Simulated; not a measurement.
## TiCrP2: relaxation of cell and atoms with PBEsol+U

TiCrP2:

```
CELL_PARAMETERS angstrom
3.45323 0.00000 0.00000
-1.72662 2.99059 0.00000
0.00000 0.00000 5.74769
ATOMIC_POSITIONS crystal
Cr 0.00000 0.00000 0.50000
Ti 0.00000 0.00000 0.00000
P 0.66667 0.33333 0.73385
P 0.33333 0.66667 0.26615
```

The cell comes from a database or a generator and needn't be the stable form of this composition.

```yaml
Program: an electronic-structure code
Task: relaxation of cell and atoms
Functional: PBEsol
Potentials_or_basis: built-in PAW
Cutoff: "420 eV (not typed: the program's choice for these potentials)"
k_mesh: 9 × 9 × 5
Occupations: fermi-dirac, width 0.05 eV
Spin: collinear spin, ferromagnetic start
Starting_moments: "[3.0, 1.0, 0.0, 0.0] μB"
Hubbard_terms: Cr d U = 2 eV, Ti d U = 2 eV
Hubbard_projectors: ortho-atomic (the default)
Double_counting: fll (the default)
```

```yaml
Relaxed_volume: 15.13 Å³/atom
Relaxed_cell: a = 3.431 Å, b = 3.431 Å, c = 5.937 Å, α = 90.00°, β = 90.00°, γ = 120.00°
Space_group_after_relaxing_to_0.05_Å: P-3m1 (No. 164)
Energy_gained_by_relaxing: 7.4 meV/atom
Ionic_steps: 8
Pressure_after_relaxing: 0.0 GPa
Band_gap_on_the_k_mesh: none (metal or under the smearing width)
Net_moment: 3.60 μB per cell
Absolute_moment: 4.14 μB per cell
Site_moments: Cr +2.89; Ti +0.44; P -0.12 μB
```

The path:
```
step  energy change (eV)  largest force (eV/Å)  volume (Å³)
   1              0.0000                0.2739        59.36
   2             -0.0167                0.1925        59.71
   3             -0.0265                0.1211        60.85
   4             -0.0288                0.0132        60.48
   5             -0.0289                0.0135        60.54
   6             -0.0289                0.0019        60.54
   7             -0.0295                0.0019        60.54
   8             -0.0295                0.0019        60.54
```

Final structure:
```
CELL_PARAMETERS angstrom
3.43127 0.00000 0.00000
-1.71563 2.97156 0.00000
0.00000 0.00000 5.93720
ATOMIC_POSITIONS crystal
Cr 0.00000 0.00000 0.50000
Ti 0.00000 0.00000 0.00000
P 0.66667 0.33333 0.74078
P 0.33333 0.66667 0.25922
```

Levels at points of the mesh, in eV from the Fermi level:
Spin up:
```tsv
k point	band 17	band 18	band 19	band 20	band 21	band 22	band 23	band 24
(0.00, 0.00, 0.00)	-0.78	-0.78	0.47	0.68	0.68	1.13	1.13	1.88
```
Spin down:
```
           k point  band 12  band 13  band 14  band 15  band 16  band 17  band 18  band 19  band 20  band 21
(0.00, 0.00, 0.00)    -2.32    -2.32    -0.69     0.41     0.65     0.65     1.05     1.05     1.05     1.05
```

Eigenvalues of the final occupation matrices:
```tsv
site	spin	trace	eigenvalues
site 1	1	4.16	0.68 0.68 0.89 0.96 0.96
site 1	2	0.87	0.08 0.08 0.16 0.27 0.27
site 2	1	1.78	0.26 0.32 0.32 0.45 0.45
site 2	2	1.14	0.13 0.13 0.25 0.31 0.31
```

Wall time 34 s on 2 threads of Intel(R) Xeon(R) Platinum 8488C (Sapphire Rapids), with other jobs on the host, peak memory 0.59 GiB.

Caveat: the magnetic or orbital state may not be the lowest; the plane-wave basis is chosen anew once the cell has moved, so the energies of steps on either side of that aren't comparable; a cell with one magnetic atom can't hold antiferromagnetic order, which such compounds often take; the PAW data sets come from PBE, with cores solved anew for the run's functional, which leaves a small shift of forces and pressure; the U is typed as a test and isn't derived for this compound. The state reached can hang on the start; a lower one may exist.
